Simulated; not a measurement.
# SiAsH+ (doublet): one geometry, many settings

What do other methods and options give for SiAsH+ (doublet) at this geometry, and how long do they take?

Computed with an electronic-structure code, Gaussian basis. Level: the settings change from run to run.

26 further runs of the same task are left out: 12 that didn't finish, 14 set aside as unsound or not needed. Runs told in other sessions of the task aren't counted.

### Step 1. What is computed

The geometry is a PBE0/def2-TZVP stationary point (not a proven minimum) of the parent state, kept for this charge and spin. No spin-orbit coupling is included. The filled d shell of As may be among the frozen orbitals whatever the setting's name suggests.

3 atoms, charge 1, spin multiplicity 2.

Atoms are counted from 1 here; the program's logs count them from 0.

Bond lengths: Si1–As2 2.376 Å, As2–H3 1.534 Å. Angles: Si1–As2–H3 96.9°.

Coordinates:

```xyz
3

Si    0.0000    0.0280    1.7362
As    0.0000   -0.0305   -0.6393
H     0.0000    1.4877   -0.8606
```

### Step 2. MRCISD+Q(5,5)/STO-3G

in.yaml

```yaml
crystal:
  periodic: [false, false, false]
  atoms:
    - {symbol: Si, position_ang: [0.000000, 0.027963, 1.736186]}
    - {symbol: As, position_ang: [0.000000, -0.030497, -0.639258]}
    - {symbol: H, position_ang: [0.000000, 1.487685, -0.860592]}
basis:
  gaussian: {orbitals: STO-3G}
total_charge: 1
magnetization: {spin_polarized: false, initial_magnetization: 1}
correlation: {method: fic_mrcisd_q, electrons: valence, active_space: {window: {electrons: 5, orbitals: 5}}}
```

Run with:

```bash
> dft run in.yaml --threads 1 --pin off --events-out ev --progress --plain --max-ram 2393MiB
```

Standard output, shortened:

```text
Functional definition: HF
  name "HF"
  cite "Fock, Z. Phys. 61, 126 (1930) doi:10.1007/BF01340294"
  parent pbe
[...]
281 factors; integrals over basis functions are off by at most 3.9e-5 eV
[...]
mean field -67898.47416019 eV, -2495.2229021483 hartree, gradient 3.2e-6 eV, S^2 0.750000; 6 other end points of the search recorded, 0 dependent functions left out
reference -67898.47416019 eV, -2495.2229021483 hartree; 24, 23 occupied and 4, 5 virtual orbitals, 281 factors
state -67899.55963481 eV, -2495.2627926047 hartree
contracted CI cycle   1: correlation 0.00000000 eV, 0.0000000000 hartree, residual 5.67e0 eV
contracted CI cycle   2: correlation -1.07316117 eV, -0.0394379458 hartree, residual 1.66e0 eV
contracted CI cycle   3: correlation -1.16939124 eV, -0.0429743353 hartree, residual 6.86e-1 eV
contracted CI cycle   4: correlation -1.18855194 eV, -0.0436784780 hartree, residual 3.00e-1 eV
contracted CI cycle   5: correlation -1.19219227 eV, -0.0438122580 hartree, residual 1.35e-1 eV
contracted CI cycle   6: correlation -1.19305531 eV, -0.0438439738 hartree, residual 8.84e-2 eV
contracted CI cycle   7: correlation -1.19327236 eV, -0.0438519503 hartree, residual 4.54e-2 eV
contracted CI cycle   8: correlation -1.19331613 eV, -0.0438535590 hartree, residual 1.63e-2 eV
contracted CI cycle   9: correlation -1.19332445 eV, -0.0438538648 hartree, residual 6.15e-3 eV
contracted CI cycle  10: correlation -1.19332548 eV, -0.0438539026 hartree, residual 2.87e-3 eV
contracted CI cycle  11: correlation -1.19332567 eV, -0.0438539097 hartree, residual 1.35e-3 eV
state -67899.55963481 eV, -2495.2627926047 hartree; corrected -67900.81991601 eV, -2495.3091070846 hartree
Total energy: -67900.81991601 eV, -2495.3091070846 hartree
```

Run time: 1.8 s. Hardware: 1 thread of Intel Xeon Platinum 8259CL at 2.50GHz, shared host.

From the report: 48 determinants; active occupations 1.97, 1.93, 0.98, 0.06, 0.06.

### Step 3. NEVPT4(SD)(1,4)/cc-pVDZ

in.yaml

```yaml
crystal:
  periodic: [false, false, false]
  atoms:
    - {symbol: Si, position_ang: [0.000000, 0.027963, 1.736186]}
    - {symbol: As, position_ang: [0.000000, -0.030497, -0.639258]}
    - {symbol: H, position_ang: [0.000000, 1.487685, -0.860592]}
basis:
  gaussian: {orbitals: cc-pVDZ, fitting: {mean_field: def2-universal-jkfit}}
total_charge: 1
magnetization: {spin_polarized: false, initial_magnetization: 1}
correlation: {method: fic_nevpt4_sd, electrons: outside_noble_gas, active_space: {window: {electrons: 1, orbitals: 4}}}
```

The command is unchanged.

Standard output, shortened:

```text
Functional definition: HF
  name "HF"
  cite "Fock, Z. Phys. 61, 126 (1930) doi:10.1007/BF01340294"
  parent pbe
[...]
412 factors; integrals over basis functions are off by at most 3.9e-1 eV
[...]
mean field -68663.89678414 eV, -2523.3516647561 hartree, gradient 1.7e-6 eV, S^2 0.750000; 8 other end points of the search recorded, 0 dependent functions left out
reference -68663.89678414 eV, -2523.3516647561 hartree; 24, 23 occupied and 26, 27 virtual orbitals, 412 factors
state -68663.89678414 eV, -2523.3516647561 hartree
state -68663.89678414 eV, -2523.3516647561 hartree; corrected -68668.92957140 eV, -2523.5366162767 hartree
WARN: 3 active orbitals are nearly empty or full. The corrections depend on them more than the energy does, and are more stable in an active space without them
Total energy: -68668.92957140 eV, -2523.5366162767 hartree
```

Run time: 5.5 s. Hardware: 1 thread of Intel Xeon Platinum 8259CL at 2.50GHz, shared host.

From the report: 2 determinants; active occupations 1.00, 0.00, 0.00, 0.00. The report marks this result as in doubt.

### Step 4. MP2 on ROHF/cc-pVDZ

in.yaml

```yaml
crystal:
  periodic: [false, false, false]
  atoms:
    - {symbol: Si, position_ang: [0.000000, 0.027963, 1.736186]}
    - {symbol: As, position_ang: [0.000000, -0.030497, -0.639258]}
    - {symbol: H, position_ang: [0.000000, 1.487685, -0.860592]}
basis:
  gaussian: {orbitals: cc-pVDZ}
total_charge: 1
magnetization: {spin_polarized: false, initial_magnetization: 1}
correlation: {method: mp2, electrons: outside_noble_gas}
accuracy: high
```

The command is unchanged.

Standard output, shortened:

```text
Functional definition: HF
  name "HF"
  cite "Fock, Z. Phys. 61, 126 (1930) doi:10.1007/BF01340294"
  parent pbe
[...]
1002 factors; integrals over basis functions are off by at most 4.5e-9 eV
[...]
mean field -68663.89820901 eV, -2523.3517171192 hartree, gradient 2.0e-8 eV, S^2 0.750000; 7 other end points of the search recorded, 0 dependent functions left out
[...]
19 core orbitals not correlated: weight in the atoms' cores, before any rotation towards them, 1.000 or more for the frozen orbitals, at most 0.000 for the correlated occupied ones
reference -68663.89820901 eV, -2523.3517171192 hartree; 5, 4 occupied and 26, 27 virtual orbitals, 1002 factors
second order -3.97523886 eV of doubles, -0.04265582 eV of singles
Total energy: -68667.91610369 eV, -2523.4993720253 hartree
```

It took 14 s on 1 thread of Intel Xeon Platinum 8259CL at 2.50GHz, shared host.

### Step 5. CASSCF(5,5)/6-31G

Edit in.yaml of step 4 so:

```diff
@@ -7,6 +7,6 @@
 basis:
-  gaussian: {orbitals: cc-pVDZ}
+  gaussian: {orbitals: 6-31G}
 total_charge: 1
 magnetization: {spin_polarized: false, initial_magnetization: 1}
-correlation: {method: mp2, electrons: outside_noble_gas}
-accuracy: high
+correlation: {active_space: {window: {electrons: 5, orbitals: 5}}}
+output: {forces: true}
```

Same command.

Standard output, shortened:

```text
Functional definition: HF
  name "HF"
  cite "Fock, Z. Phys. 61, 126 (1930) doi:10.1007/BF01340294"
  parent pbe
[...]
422 factors; integrals over basis functions are off by at most 4.0e-4 eV
[...]
mean field -68653.79799390 eV, -2522.9805410601 hartree, gradient 2.0e-6 eV, S^2 0.750000; 11 other end points of the search recorded, 0 dependent functions left out
reference -68653.79799390 eV, -2522.9805410601 hartree; 24, 23 occupied and 20, 21 virtual orbitals, 422 factors
state -68654.79902604 eV, -2523.0173283127 hartree
[...]
Total energy: -68654.79902604 eV, -2523.0173283127 hartree
Atom 0 at     0.000000     0.027963     1.736186 Å, force     0.000000     0.048542     1.222454 eV/Å
Atom 1 at     0.000000    -0.030497    -0.639258 Å, force    -0.000000     0.234842    -1.292648 eV/Å
Atom 2 at     0.000000     1.487685    -0.860592 Å, force     0.000000    -0.283385     0.070194 eV/Å
Dipole moment:    -0.000000     0.234194     0.872388 e Å
```

Wall time 4.9 s (1 thread of Intel Xeon Platinum 8259CL at 2.50GHz, shared host).

From the report: 100 determinants; active occupations 1.97, 1.93, 0.98, 0.06, 0.05.

### Step 6. MP2 on ROHF/6-31G*

Edit in.yaml of step 5 so:

```diff
@@ -7,6 +7,6 @@
 basis:
-  gaussian: {orbitals: 6-31G}
+  gaussian: {orbitals: "6-31G*"}
 total_charge: 1
 magnetization: {spin_polarized: false, initial_magnetization: 1}
-correlation: {active_space: {window: {electrons: 5, orbitals: 5}}}
+correlation: {method: mp2, electrons: outside_noble_gas}
 output: {forces: true}
```

Same command.

Standard output, shortened:

```text
Functional definition: HF
  name "HF"
  cite "Fock, Z. Phys. 61, 126 (1930) doi:10.1007/BF01340294"
  parent pbe
[...]
528 factors; integrals over basis functions are off by at most 1.1e-3 eV
[...]
mean field -68656.17960034 eV, -2523.0680634827 hartree, gradient 1.3e-6 eV, S^2 0.750000; 7 other end points of the search recorded, 0 dependent functions left out
[...]
19 core orbitals not correlated: weight in the atoms' cores, before any rotation towards them, 1.000 or more for the frozen orbitals, at most 0.000 for the correlated occupied ones
reference -68656.17960034 eV, -2523.0680634827 hartree; 5, 4 occupied and 32, 33 virtual orbitals, 528 factors
second order -3.74043652 eV of doubles, -0.04372032 eV of singles
[...]
Total energy: -68659.96375718 eV, -2523.2071286812 hartree
Atom 0 at     0.000000     0.027963     1.736186 Å, force     0.000000     0.131418    -0.606523 eV/Å
Atom 1 at     0.000000    -0.030497    -0.639258 Å, force     0.000000    -0.151733     0.380505 eV/Å
Atom 2 at     0.000000     1.487685    -0.860592 Å, force    -0.000000     0.020315     0.226018 eV/Å
Dipole moment:     0.000000     0.201079     0.817209 e Å
```

It took 15 s on 1 thread of Intel Xeon Platinum 8259CL at 2.50GHz, shared host.

### Step 7. CCSDT on UHF/STO-3G

in.yaml

```yaml
crystal:
  periodic: [false, false, false]
  atoms:
    - {symbol: Si, position_ang: [0.000000, 0.027963, 1.736186]}
    - {symbol: As, position_ang: [0.000000, -0.030497, -0.639258]}
    - {symbol: H, position_ang: [0.000000, 1.487685, -0.860592]}
basis:
  gaussian: {orbitals: STO-3G}
total_charge: 1
magnetization: {spin_polarized: true, initial_magnetization: 1}
correlation: {method: ccsdt, electrons: outside_noble_gas, diis_vectors: 12}
```

Same command.

Standard output, shortened:

```text
Functional definition: HF
  name "HF"
  cite "Fock, Z. Phys. 61, 126 (1930) doi:10.1007/BF01340294"
  parent pbe
[...]
380 factors; integrals over basis functions are off by at most 4.8e-8 eV
[...]
mean field -67898.53445692 eV, -2495.2251180122 hartree, gradient 6.9e-6 eV, S^2 0.931601; 20 other end points of the search recorded, 0 dependent functions left out
determinant -67898.53445692 eV, -2495.2251180122 hartree, with singles and doubles -67900.67378915 eV, -2495.3037370214 hartree
determinant -67898.24011621 eV, -2495.2143011907 hartree, with singles and doubles -67900.18110733 eV, -2495.2856312984 hartree
determinant -67898.00104968 eV, -2495.2055156575 hartree, with singles and doubles -67900.11773794 eV, -2495.2833025164 hartree
determinant -67897.59274611 eV, -2495.1905107781 hartree, with singles and doubles -67899.22731164 eV, -2495.2505799534 hartree
[...]
determinant -67896.51009182 eV, -2495.1507239668 hartree, with singles and doubles -67898.31353948 eV, -2495.2169994461 hartree
determinant -67898.53445692 eV, -2495.2251180122 hartree, with singles and doubles -67900.69530928 eV, -2495.3045278716 hartree
determinant -67898.24011621 eV, -2495.2143011907 hartree, with singles and doubles -67900.32291218 eV, -2495.2908425307 hartree
determinant -67897.13281577 eV, -2495.1736086501 hartree, with singles and doubles -67900.22630416 eV, -2495.2872922514 hartree
19 core orbitals not correlated: weight in the atoms' cores, before any rotation towards them, 0.996 or more for the frozen orbitals, at most 0.002 for the correlated occupied ones
reference -67898.53445692 eV, -2495.2251180122 hartree; 5, 4 occupied and 4, 5 virtual orbitals, 380 factors
second order -1.32226553 eV of doubles, -0.00000000 eV of singles
cycle   1  -1.71845359 eV  change   -4.0e-1 eV  update   9.6e-2
[...]
cycle  24  -2.25706423 eV  change   -7.5e-7 eV  update   6.3e-7
Total energy: -67900.79152115 eV, -2495.3080635927 hartree
```

It took 9 s on 1 thread of Intel Xeon Platinum 8259CL at 2.50GHz, shared host.

From the report: ⟨S²⟩ of the determinant 0.932 (pure doublet: 0.75); correlation -2.2571 eV; T1 0.070; largest double amplitude 0.09.

### Step 8. The runs in one table

Where basis and cores are those of an earlier UCCSDT(Q)/cc-pVDZ run (-68669.1583 eV), and the records show the same count of frozen orbitals and kind of state, the miss against it is given; a blank cell means that this couldn't be shown. † marks a result that the program doubts.

```tsv
level	correlated	functions	energy (eV)	from UCCSDT(Q) (meV)	time
MRCISD+Q(5,5)/STO-3G	valence	28	-67900.8199		1.8 s
NEVPT4(SD)(1,4)/cc-pVDZ †	outside noble gas	50	-68668.9296	228.8	5.5 s
MP2 on ROHF/cc-pVDZ	outside noble gas	50	-68667.9161	1242.2	14 s
CASSCF(5,5)/6-31G		44	-68654.7990		4.9 s
MP2 on ROHF/6-31G*	outside noble gas	56	-68659.9638		15 s
CCSDT on UHF/STO-3G	outside noble gas	28	-67900.7915		9 s
```

### Step 9. What came out

| quantity | value |
| --- | --- |
| runs | 6 |
| quickest | MRCISD+Q(5,5)/STO-3G, 1.8 s |
| slowest | MP2 on ROHF/6-31G*, 15 s |

In words: MP2 on ROHF/6-31G* took 9 times as long as MRCISD+Q(5,5)/STO-3G; the jobs differ in more than the method. Among the correlated runs with a miss given, it spans +229 to +1242 meV.
